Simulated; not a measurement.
# TiO2: N on a O site, part 2 of 4

What does N on a O site do to the electrons of TiO2? The defect is relaxed in a supercell and its densities are compared with the perfect crystal's.

DFT PBE, scalar-relativistic, plane waves, PAW. The steps go on from the part before.

**3. Relaxing the defect cell**


input.yaml

```yaml
crystal:
  lattice:
    - [5.6763, -1.8921, -4.7573]
    - [-1.8921, 5.6763, -4.7573]
    - [7.5684, 7.5684, 0.0]
  atoms:
    - { symbol: Ti, position: [-0.0036862421, -0.0011575981, -0.0034461934], spin: 0.5 }
    - { symbol: Ti, position: [0.5, 0.5, 0.0] }
    - { symbol: Ti, position: [0.75, 0.25, 0.25] }
    - { symbol: Ti, position: [0.25, 0.75, 0.25] }
    - { symbol: Ti, position: [0.5, 0.5, 0.5] }
    - { symbol: Ti, position: [0.0, 0.0, 0.5] }
    - { symbol: Ti, position: [0.25, 0.75, 0.75] }
    - { symbol: Ti, position: [0.75, 0.25, 0.75] }
    - { symbol: Ti, position: [0.6218608397, 0.8718218914, 0.2507371318], spin: 0.5 }
    - { symbol: Ti, position: [0.125, 0.375, 0.25] }
    - { symbol: Ti, position: [0.375, 0.125, 0.5] }
    - { symbol: Ti, position: [0.875, 0.625, 0.5] }
    - { symbol: Ti, position: [0.125, 0.375, 0.75] }
    - { symbol: Ti, position: [0.625, 0.875, 0.75] }
    - { symbol: Ti, position: [0.8717237749, 0.6306698387, 0.0012823546], spin: 0.5 }
    - { symbol: Ti, position: [0.375, 0.125, 0.0] }
    - { symbol: "N", position: [0.791523052, 0.7966181101, 0.1060184617], spin: 0.5 }
    - { symbol: O, position: [0.2919, 0.2919, 0.10405] }
    - { symbol: O, position: [0.5419, 0.0419, 0.35405] }
    - { symbol: O, position: [0.0419, 0.5419, 0.35405] }
    - { symbol: O, position: [0.2919, 0.2919, 0.60405] }
    - { symbol: O, position: [0.7919, 0.7919, 0.60405] }
    - { symbol: O, position: [0.0419, 0.5419, 0.85405] }
    - { symbol: O, position: [0.5419, 0.0419, 0.85405] }
    - { symbol: O, position: [0.4188111581, 0.6654187457, 0.354455834] }
    - { symbol: O, position: [0.9169, 0.1669, 0.35405] }
    - { symbol: O, position: [0.1669, 0.9169, 0.60405] }
    - { symbol: O, position: [0.6669, 0.4169, 0.60405] }
    - { symbol: O, position: [0.9230877507, 0.1603687376, 0.8548059884] }
    - { symbol: O, position: [0.4169, 0.6669, 0.85405] }
    - { symbol: O, position: [0.664353881, 0.4244889314, 0.1055809965] }
    - { symbol: O, position: [0.1600023094, 0.9169939751, 0.1034919374] }
    - { symbol: O, position: [0.8355351463, 0.0844048778, 0.1525689751] }
    - { symbol: O, position: [0.3331, 0.5831, 0.14595] }
    - { symbol: O, position: [0.5831, 0.3331, 0.39595] }
    - { symbol: O, position: [0.0831, 0.8331, 0.39595] }
    - { symbol: O, position: [0.3331, 0.5831, 0.64595] }
    - { symbol: O, position: [0.8331, 0.0831, 0.64595] }
    - { symbol: O, position: [0.0885072444, 0.8396405678, 0.8937479455] }
    - { symbol: O, position: [0.5831, 0.3331, 0.89595] }
    - { symbol: O, position: [0.2081, 0.2081, 0.39595] }
    - { symbol: O, position: [0.7143875498, 0.71308304, 0.3923975485] }
    - { symbol: O, position: [0.9581, 0.4581, 0.64595] }
    - { symbol: O, position: [0.4581, 0.9581, 0.64595] }
    - { symbol: O, position: [0.714342617, 0.7116636621, 0.8928818285] }
    - { symbol: O, position: [0.2081, 0.2081, 0.89595] }
    - { symbol: O, position: [0.4550874995, 0.955785338, 0.1451927158] }
    - { symbol: O, position: [0.9619456783, 0.4641768758, 0.1439028997] }
magnetization:
  spin_polarized: true
basis:
  ecutwfc: 420
  fft_grid_basis: typed
kpoints:
  mp_grid: { grid: [2, 2, 1] }
hamiltonian:
  xc: pbe
  pseudopotentials: { kind: paw }
scf:
  occupations: { method: gaussian, width: 0.05 }
output:
  forces: true
  stress: false
  eigenvalues: false
  bader: false
  write_density: false
  volumetric_format: npy
  populations: true
relax:
  adjacent_minimum: "off"
  max_steps: 30
  f_tol: 0.05
```

Launch:

```sh
$ dft run input.yaml --threads 4 --pin off --max-ram 10240MiB --backend cpu --events-out ev --progress --plain --runs-dir out
```

What it wrote:

```text
settings of this run that can trade accuracy for cost: output.eigenvalues: false. Do not mix this run's numbers with those of runs without the same settings; the input reference describes each key
Warning: RAYON_NUM_THREADS=4 ignored (pool sized by the plan → 4); use --threads N
Engine: dft, x86_64-unknown-linux-gnu
Pseudopotentials: kind: paw
Pseudopotential: Ti, paw, valence charge 12, recommended cutoff 420 eV (normal), Ti.paw
Pseudopotential: N, paw, valence charge 5, recommended cutoff 420 eV (normal), N.paw
Pseudopotential: O, paw, valence charge 6, recommended cutoff 420 eV (normal), O.paw
Functional definition: PBE
  parameter kappa = 0.804
  parameter beta = 0.06672455060314922
  exchange = pbe_x(kappa = kappa, mu = beta*pi^2/3)
  correlation = pbe_c(beta = beta)
Crystal: 48 atoms, lattice volume = 545.003 Å³
Basis set: ecut = 420 eV, 10631 PW (Γ), exchange–correlation on 108×108×144 points (8 copies of the dense FFT grid, shifted against one another)
Bands: 241, of which v1, the nominal top of the filled ones, is band 192 counted from 1 (191 counted from 0)
Symmetry: 1 space group operations
Space group: P1 (ITA 1), of the structure as read, at distance tolerance 8.2e-5 Å
Magnetic group: BNS 1.1 (UNI 1), of the structure as read, at distance tolerance 8.2e-5 Å
k-points: 4
Non-local potential: Ti, projectors of the file, l = 0: 3, l = 1: 2, l = 2: 3, l = 3: 1
Non-local potential: N, projectors of the file, l = 0: 2, l = 1: 2, l = 2: 1
Non-local potential: O, projectors of the file, l = 0: 2, l = 1: 2, l = 2: 1
PAW form: soft (Blöchl's): semilocal exchange-correlation on the pseudo side does not see the compensation charge
PAW one-centre angular grid: Ti, 590 points (default); XC on 64 Gauss nodes
PAW one-centre angular grid: N, 110 points (default); XC on 64 Gauss nodes
PAW one-centre angular grid: O, 110 points (default); XC on 64 Gauss nodes
Initial density: superposition of atomic densities (chi_scale 0.1, normalization cell, long waves kept (reshape's long-wave potential 0.22 eV rms))
Starting moments: Σ|m| = 2 μB on 4 of 48 sites
Initial wavefunctions: pseudopotential atomic-orbital guess
Functional: x = pbe(κ = 0.804, μ = 0.2195149727645171), c = pbe(β = 0.06672455060314922)
SCF iter   1: F=—  HF=-58033.008491 eV  |F-HF|=—  |Δ(HF+E_count)|=         —  Δρ=3.56e-2 (↑3.31e-2 ↓3.56e-2)  dr2=2.71e1  dr2_m=3.51e-1  M=1.000 μB ∫|m|=1.271 μB  β_m=0.30  ethr=3.10e-3  ⟨swp⟩=4.2  Hψ=7207  notcnv=0  defer=11
Mixer restart at iter 1: flushing history
preconditioner: auto → Resta (q_TF=auto, 2.573 Å⁻¹)  ε∞=7.6  [insulator: Δε(μ)=0.209 eV  Ē_g=9.904 eV  σ=0.050 eV  W_gap=1.00  n_scr=154 (ndim 8)  ℏωp=25.4 eV  f_vac=0.000  D(μ)=0.09/eV (n_scr^D=0)  ε∞_Penn≈7.6]
spin=Collinear: Resta preconditioning applied to the charge; magnetization (m = ρ↑ − ρ↓) channel mixes plain (no charge-response kernel on spin).
SCF iter   2: F=—  HF=-58032.506356 eV  |F-HF|=—  |Δ(HF+E_count)|=   5.02e-1  Δρ=2.37e-2 (↑2.12e-2 ↓2.37e-2)  dr2=1.25e1  dr2_m=1.90e-1  M=1.000 μB ∫|m|=1.230 μB  β_m=0.49  ethr=3.10e-3  ⟨swp⟩=2.0  Hψ=3055  notcnv=0  defer=337
SCF iter   3: F=—  HF=-58033.616238 eV  |F-HF|=—  |Δ(HF+E_count)|=    1.11e0  Δρ=1.16e-2 (↑1.14e-2 ↓1.16e-2)  dr2=3.94e0  dr2_m=4.31e-2  M=1.000 μB ∫|m|=1.144 μB  β_m=0.55  ethr=3.10e-3  ⟨swp⟩=2.1  Hψ=2980  notcnv=0  defer=339
SCF iter   4: F=—  HF=-58032.785422 eV  |F-HF|=—  |Δ(HF+E_count)|=   8.31e-1  Δρ=4.50e-3 (↑4.43e-3 ↓4.50e-3)  dr2=4.00e-1  dr2_m=2.79e-3  M=1.000 μB ∫|m|=1.150 μB  β_m=0.70  ethr=1.03e-3  ⟨swp⟩=2.0  Hψ=3036  notcnv=0  defer=356
SCF iter   5: F=—  HF=-58033.163225 eV  |F-HF|=—  |Δ(HF+E_count)|=   3.78e-1  Δρ=2.47e-3 (↑2.24e-3 ↓2.47e-3)  dr2=1.20e-1  dr2_m=2.18e-3  M=1.000 μB ∫|m|=1.169 μB  β_m=0.69  ethr=1.04e-4  ⟨swp⟩=2.0  Hψ=3048  notcnv=0  defer=356
SCF iter   6: F=—  HF=-58033.195104 eV  |F-HF|=—  |Δ(HF+E_count)|=         —  Δρ=1.36e-3 (↑1.23e-3 ↓1.36e-3)  dr2=3.50e-2  dr2_m=1.10e-3  M=1.000 μB ∫|m|=1.177 μB  β_m=0.69  ethr=3.15e-5  ⟨swp⟩=2.0  Hψ=2932  notcnv=0  defer=356
SCF iter   7: F=—  HF=-58033.208073 eV  |F-HF|=—  |Δ(HF+E_count)|=   1.30e-2  Δρ=5.13e-4 (↑4.46e-4 ↓5.13e-4)  dr2=6.58e-3  dr2_m=1.38e-4  M=1.000 μB ∫|m|=1.177 μB  β_m=0.82  ethr=9.14e-6  ⟨swp⟩=2.0  Hψ=2734  notcnv=0  defer=356
SCF iter   8: F=—  HF=-58033.213041 eV  |F-HF|=—  |Δ(HF+E_count)|=   4.97e-3  Δρ=4.29e-4 (↑4.29e-4 ↓4.27e-4)  dr2=4.27e-3  dr2_m=8.04e-6  M=1.000 μB ∫|m|=1.174 μB  β_m=0.75  ethr=1.72e-6  ⟨swp⟩=2.0  Hψ=2725  notcnv=0  defer=356
SCF iter   9: F=—  HF=-58033.214319 eV  |F-HF|=—  |Δ(HF+E_count)|=   1.28e-3  Δρ=1.64e-4 (↑1.30e-4 ↓1.64e-4)  dr2=4.36e-4  dr2_m=8.52e-6  M=1.000 μB ∫|m|=1.173 μB  β_m=0.70  ethr=1.11e-6  ⟨swp⟩=2.0  Hψ=2794  notcnv=0  defer=356
SCF iter  10: F=—  HF=-58033.214495 eV  |F-HF|=—  |Δ(HF+E_count)|=   1.76e-4  Δρ=8.46e-5 (↑5.53e-5 ↓8.46e-5)  dr2=7.84e-5  dr2_m=6.26e-6  M=1.000 μB ∫|m|=1.173 μB  β_m=0.83  ethr=1.14e-7  ⟨swp⟩=2.0  Hψ=2868  notcnv=0  defer=356
SCF iter  11: F=-58033.214546 eV  HF=-58033.214563 eV  |F-HF|=1.67e-5  |Δ(HF+E_count)|=   6.81e-5  Δρ=3.56e-5 (↑3.56e-5 ↓3.43e-5)  dr2=2.80e-5  dr2_m=2.52e-7  M=1.000 μB ∫|m|=1.173 μB  ethr=1.63e-8  ⟨swp⟩=2.0  Hψ=5818  notcnv=0
SCF 1 converged in 11 iterations: F = -58033.214546 eV  dr2 = 2.80e-5
relax step   1: F+E_penalty+E_count = -58033.21454604 eV  Δ(F+E_penalty+E_count) = +0.000e0 eV  max|allowed force component| = 1.751e0 eV/Å  Δτ_max = 0.0000 Å  (11 SCF iters, dr2 threshold 6.25e-5 eV, accepted)
[... 15 lines left out ...]
relax step   2: F+E_penalty+E_count = -58033.51015635 eV  Δ(F+E_penalty+E_count) = -2.956e-1 eV  max|allowed force component| = 6.986e-1 eV/Å  Δτ_max = 0.0454 Å  (8 SCF iters, dr2 threshold 1.00e-4 eV, accepted)
[... 37 lines left out ...]
relax step   5: F+E_penalty+E_count = -58033.61756021 eV  Δ(F+E_penalty+E_count) = -7.175e-3 eV  max|allowed force component| = 9.828e-2 eV/Å  Δτ_max = 0.0806 Å  (11 SCF iters, accepted)
[... 18 lines left out ...]
relax step   7: F+E_penalty+E_count = -58033.62096055 eV  Δ(F+E_penalty+E_count) = -1.044e-6 eV  max|allowed force component| = 2.092e-2 eV/Å  Δτ_max = 0.0000 Å  (4 SCF iters, accepted)
SCF converged after 4 iterations
Magnetization: 1.0000 μB (192.0000 up, 191.0000 down)
Absolute magnetization: 1.1653 μB (∫|ρ↑−ρ↓|, with the PAW one-centre terms)
Spin contamination: 0.0068 ħ² per cell (⟨S²⟩ above its minimum at these occupations)
Per-site moments (μB) at R_I (Å): [(0.003817010411122564, 0.7950869788181284), (0.00057683209014719, 0.7939447471427182), (0.00011594422508946473, 0.7943266002817944), (0.000643109432547205, 0.7931769015469979), (0.0006148792319202019, 0.790420287625934), (-0.000402433891991799, 0.7946538043388665), (-0.0004784715054251427, 0.794439770760969), (-0.00024075311629973267, 0.7962753796248633), (-0.015156639671549938, 0.7944879872189916), (-0.00016866608446862414, 0.7935433901948227), (-0.0006612472267921642, 0.7872111969111638), (-0.0014207592338827703, 0.794788385420596), (-0.00015270557750283553, 0.7853786093306826), (-0.001376718504719294, 0.7941543478013308), (-0.015384168563481716, 0.7931818075322838), (0.00010805195832958898, 0.7875795726719058), (0.5112046367475452, 0.8041318446687449), (0.004894472548377781, 0.7981490981508048), (-0.0003414300369570354, 0.7872111969111638), (0.003997994185294282, 0.7954863992617129), (0.00028876728824076106, 0.7920947754716203), (0.008867686551363446, 0.7965341835889175), (-0.0006156920838668688, 0.7853786093306826), (0.004045552994389088, 0.7937416282285931), (0.00016499085833995158, 0.7931769015469979), (0.003002375136036644, 0.7984808212654105), (0.001634021801356332, 0.7975602029709162), (0.002592630260971541, 0.7975472984388503), (0.0111954015925774, 0.7950869788181284), (0.003177235288815608, 0.7977207320424357), (0.0008245786509051975, 0.7939447471427182), (0.01219725613135608, 0.7974983875447083), (0.017164920314057214, 0.7958561611700603), (0.001024288049084628, 0.7950843377024174), (0.0003658345573738432, 0.790420287625934), (0.0016393730759940222, 0.7946538043388665), (0.0020370183589529553, 0.7948917880407448), (0.0015166035835029272, 0.7967622098927911), (0.015953762804181704, 0.794439770760969), (0.0024577055900056608, 0.7962753796248633), (1.9456163090491082e-6, 0.7935433901948227), (0.051427860228041224, 0.7950032622078759), (7.36952502173606e-5, 0.794788385420596), (9.763761514170214e-5, 0.7941543478013308), (0.05375288136353634, 0.7942935894709472), (-0.0007890687480449081, 0.7875795726719058), (0.044601373086292605, 0.7944879872189916), (0.04290783871365885, 0.7931818075322838)]
Free energy (F): -58033.620961 eV
Harris-Foulkes:  -58033.620961 eV  (|F-HF|=6.70e-8)
Internal energy: -58033.620961 eV  (E = F + TS)
E sigma→0 (E₀):  -58033.620961 eV
Fermi energy:    7.985733 eV
--- Per-component energies (eV) ---
  E_band       = -3623.173928
  E_kinetic    = 9940.700838
  E_local      = -28353.946769  (includes V_loc(G=0)·N_el)
  E_nonlocal   = 1572.152782
  E_hartree    = 10993.088504
  E_xc         = -3928.895629
  E_vxc        = -4975.098185  (∫ρ·V_xc dr)
  E_paw        = -21747.726793  (= ΣΔE_a)
  E_vpaw       = -3793.238277  (= ΣTr[D̂ρ^β])
  E_aug_tail   = 0.078082  (compensation charges beyond the density's cutoff)
  E_ewald      = -26509.071976
  E_smearing   = -0.000000  (= −TS)
  E_closure    = -0.000000  (closes the sum)
  Σ components = -58033.620961   (vs F -58033.620961, Δ=0.00e0)
--- Forces (eV/Å), atoms counted from 1 ---
  atom   1  Ti     0.00974094     0.00507031     0.00640259
  atom   2  Ti     0.00429645     0.00439052     0.00828735
  atom   3  Ti    -0.00116324     0.00178542     0.00471102
  atom   4  Ti    -0.00512400     0.00009653    -0.00054742
  atom   5  Ti    -0.00876745    -0.00150962     0.00120654
  atom   6  Ti    -0.00857855    -0.00788274    -0.00642605
  atom   7  Ti     0.00331169     0.00193335     0.00077399
  atom   8  Ti     0.00272317     0.00073402    -0.00439727
  atom   9  Ti    -0.00121573     0.01161141     0.00253650
  atom  10  Ti     0.00286438    -0.00226767    -0.00161971
  atom  11  Ti    -0.00418307    -0.00323536    -0.00417351
  atom  12  Ti    -0.00089275    -0.00219127    -0.00302948
  atom  13  Ti     0.00301024     0.00069918     0.00356590
  atom  14  Ti    -0.00096549    -0.00257019     0.00182385
  atom  15  Ti     0.00440476    -0.01079334     0.00414231
  atom  16  Ti     0.00239261     0.00774686     0.00463529
  atom  17  N      0.00259435    -0.00002175    -0.02091346
  atom  18  O     -0.00076859    -0.00361151    -0.00219623
  atom  19  O      0.00275493     0.00268739     0.00179556
  atom  20  O      0.00067190     0.00150780     0.00423556
  atom  21  O      0.00043112     0.00194980     0.00170438
  atom  22  O      0.00275158     0.00526532     0.00324482
  atom  23  O     -0.00043697    -0.00225886    -0.00321146
  atom  24  O      0.00046631    -0.00667614    -0.00094090
  atom  25  O      0.00272929    -0.00179916    -0.00072923
  atom  26  O      0.00465289     0.00116582    -0.00125037
  atom  27  O      0.00505319    -0.00086967     0.00105764
  atom  28  O      0.00531054     0.00034254     0.00266555
  atom  29  O     -0.00414433    -0.00190509     0.00284618
  atom  30  O     -0.00456108     0.00158106    -0.00001626
  atom  31  O     -0.00292284     0.00011117    -0.00067484
  atom  32  O      0.00067462     0.00043616     0.00094458
  atom  33  O     -0.00049212    -0.00913315     0.00422678
  atom  34  O     -0.00174942    -0.00374583     0.00011077
  atom  35  O     -0.00091700     0.00234090     0.00045413
  atom  36  O      0.00206549     0.00606844     0.00102565
  atom  37  O     -0.00017103     0.00259128     0.00071990
  atom  38  O     -0.00061552     0.00228905    -0.00356012
  atom  39  O     -0.00275441     0.00228505     0.00294999
  atom  40  O     -0.00183567    -0.00404047    -0.00146584
  atom  41  O      0.00179799    -0.00014294     0.00411099
  atom  42  O     -0.00023413    -0.00658128    -0.00521574
  atom  43  O      0.00128178     0.00030220     0.00219475
  atom  44  O      0.00053453    -0.00003377     0.00097853
  atom  45  O      0.00043813     0.00463316    -0.00443261
  atom  46  O     -0.00415603    -0.00192227     0.00128588
  atom  47  O      0.00124365    -0.00448419    -0.00124551
  atom  48  O     -0.01144912     0.00816909    -0.00851176
  max |Σ_I F_I| component: 1.18e-4 eV/Å
--- Relaxed structure (7 steps of the walk, 7 accepted, 0 SCFs on fresh bases) ---
  F+E_penalty+E_count = -58033.62096055 eV   max|allowed force component| = 2.092e-2 eV/Å
  atoms:
    - { symbol: Ti, position: [-0.002267290124934518, -0.0019512451910017185, 0.0011992640700351559] }
    - { symbol: Ti, position: [0.4996131512967191, 0.49927416180442674, 0.0010140627506280142] }
    - { symbol: Ti, position: [0.7490191331599392, 0.251154082114349, 0.2501687818961191] }
    - { symbol: Ti, position: [0.2505894510373851, 0.7505387473724696, 0.25012197598186786] }
    - { symbol: Ti, position: [0.5007891034641526, 0.5016936323223752, 0.49888961053588204] }
    - { symbol: Ti, position: [-3.609941027048235e-6, 0.0005956266698895498, 0.49991694307581247] }
    - { symbol: Ti, position: [0.2512377131228058, 0.7500286216741703, 0.7494664830564739] }
    - { symbol: Ti, position: [0.7507943850689707, 0.2512993292217663, 0.7494574872922222] }
    - { symbol: Ti, position: [0.6213952544482741, 0.876861321669888, 0.2524476169451079] }
    - { symbol: Ti, position: [0.125199163570956, 0.37524929108778554, 0.25096156557936544] }
    - { symbol: Ti, position: [0.3743209248051573, 0.12626007908004017, 0.5008360018292932] }
    - { symbol: Ti, position: [0.8762668598297509, 0.6249764804702063, 0.5004230580202802] }
    - { symbol: Ti, position: [0.1270310336219736, 0.3744279183994133, 0.7501060109856458] }
    - { symbol: Ti, position: [0.6244250185869004, 0.8760504869159257, 0.7500536556298061] }
    - { symbol: Ti, position: [0.8761591167686587, 0.6215962080663384, -0.0015034805163599008] }
    - { symbol: Ti, position: [0.3745512899936661, 0.12648736308819714, -0.002136145654748081] }
    - { symbol: N, position: [0.7797025227774301, 0.7820901941577165, 0.10864916141338976] }
    - { symbol: O, position: [0.2907500238495983, 0.2918451687764794, 0.10451917077187597] }
    - { symbol: O, position: [0.5405375007649134, 0.047006847068310875, 0.35567490090168075] }
    - { symbol: O, position: [0.04305759078583324, 0.5423515663074843, 0.3542432373662262] }
    - { symbol: O, position: [0.2931253885036631, 0.29268226626461624, 0.603716766735187] }
    - { symbol: O, position: [0.7912562751512313, 0.7900750603136311, 0.605469508554237] }
    - { symbol: O, position: [0.04471626136312429, 0.541346535921646, 0.8501954260757437] }
    - { symbol: O, position: [0.541258401519797, 0.04236637628689632, 0.8537508010182768] }
    - { symbol: O, position: [0.40896785548222225, 0.6713165453594641, 0.3604204935082429] }
    - { symbol: O, position: [0.9163494347185054, 0.1684041799392667, 0.354375948167252] }
    - { symbol: O, position: [0.167181188471625, 0.9164953149666912, 0.6035726099147667] }
    - { symbol: O, position: [0.6678517281496126, 0.41783851720417114, 0.603299171588175] }
    - { symbol: O, position: [0.9152253661821199, 0.16530472927454626, 0.8558533183072374] }
    - { symbol: O, position: [0.41769539436942915, 0.6666909534090893, 0.8545038937524503] }
    - { symbol: O, position: [0.6698694079667075, 0.4093777259912156, 0.09984012479213922] }
    - { symbol: O, position: [0.1660225906725416, 0.9160188906716236, 0.10410027905638125] }
    - { symbol: O, position: [0.8358385908100322, 0.08341653788618009, 0.14792725010576988] }
    - { symbol: O, position: [0.33682322620689464, 0.5829440623947597, 0.14731371043380012] }
    - { symbol: O, position: [0.5833261570656465, 0.3393341976577556, 0.3931557035027792] }
    - { symbol: O, position: [0.08193887332342481, 0.8367503324441175, 0.3940348594955245] }
    - { symbol: O, position: [0.33754520560860857, 0.5831169812214471, 0.6463319488764583] }
    - { symbol: O, position: [0.8337053949874969, 0.08408603814985144, 0.6455747899915649] }
    - { symbol: O, position: [0.08583940230407944, 0.8329599341463201, 0.8950493460309522] }
    - { symbol: O, position: [0.5825596286794104, 0.3353017728821975, 0.8938816256216978] }
    - { symbol: O, position: [0.2076574504587742, 0.2098371421932979, 0.3965381645841554] }
    - { symbol: O, position: [0.713054500622957, 0.7091249363883173, 0.3917082756909612] }
    - { symbol: O, position: [0.9603874998392354, 0.4576881397933957, 0.6446544598222812] }
    - { symbol: O, position: [0.4595198223152133, 0.9599556136887677, 0.6454802078046361] }
    - { symbol: O, position: [0.7076749227836071, 0.712859590508569, 0.8981362917954018] }
    - { symbol: O, position: [0.21073823794150642, 0.20992782673908134, 0.89442369492547] }
    - { symbol: O, position: [0.4622432867431632, 0.9586395816945015, 0.14261539944083335] }
    - { symbol: O, position: [0.9578424298722527, 0.46418132893235675, 0.14723499257702355] }
--- Löwdin populations: 48 sites ---
  site symbol       q [e]    m [muB]
     0     Ti     10.6639     0.0134
     1     Ti     10.6412     0.0010
     2     Ti     10.6440     0.0001
     3     Ti     10.6421     0.0010
     4     Ti     10.6444     0.0011
     5     Ti     10.6428    -0.0008
     6     Ti     10.6446    -0.0010
     7     Ti     10.6429    -0.0006
     8     Ti     10.6995    -0.0254
     9     Ti     10.6433    -0.0005
    10     Ti     10.6449    -0.0009
    11     Ti     10.6439    -0.0029
    12     Ti     10.6454    -0.0002
    13     Ti     10.6444    -0.0028
    14     Ti     10.6994    -0.0259
    15     Ti     10.6440    -0.0001
    16      N      5.5418     0.7134
    17      O      6.6418     0.0054
    18      O      6.6412    -0.0004
    19      O      6.6328     0.0049
    20      O      6.6377     0.0004
    21      O      6.6421     0.0097
    22      O      6.6427    -0.0008
    23      O      6.6335     0.0049
    24      O      6.6342     0.0003
    25      O      6.6380     0.0034
    26      O      6.6400     0.0019
    27      O      6.6379     0.0029
    28      O      6.6416     0.0125
    29      O      6.6389     0.0035
    30      O      6.6347     0.0011
    31      O      6.6398     0.0136
    32      O      6.6360     0.0199
    33      O      6.6394     0.0012
    34      O      6.6411     0.0005
    35      O      6.6375     0.0018
    36      O      6.6382     0.0024
    37      O      6.6400     0.0017
    38      O      6.6392     0.0187
    39      O      6.6367     0.0029
    40      O      6.6364    -0.0000
    41      O      6.6315     0.0590
    42      O      6.6392     0.0001
    43      O      6.6395     0.0001
    44      O      6.6306     0.0616
    45      O      6.6368    -0.0011
    46      O      6.6350     0.0511
    47      O      6.6354     0.0492
  spilling = 0.003284 (of n_electrons = 383.000000)
settings of this run that can trade accuracy for cost: output.eigenvalues: false. Do not mix this run's numbers with those of runs without the same settings; the input reference describes each key
```

Wall time 69 s (4 threads of Intel Xeon 6975P-C (Granite Rapids), shared host); peak memory 2.9 GiB.

| step | energy from step 1 (eV) | largest force component (eV/Å) |
| --- | --- | --- |
| 1 | 0.000 | 1.751 |
| 2 | -0.296 | 0.699 |
| 3 | -0.382 | 0.222 |
| 4 | -0.396 | 0.141 |
| 5 | -0.403 | 0.098 |
| 6 | -0.406 | 0.021 |
| 7 | -0.406 | 0.021 |

(Continued in part 3 of 4.)
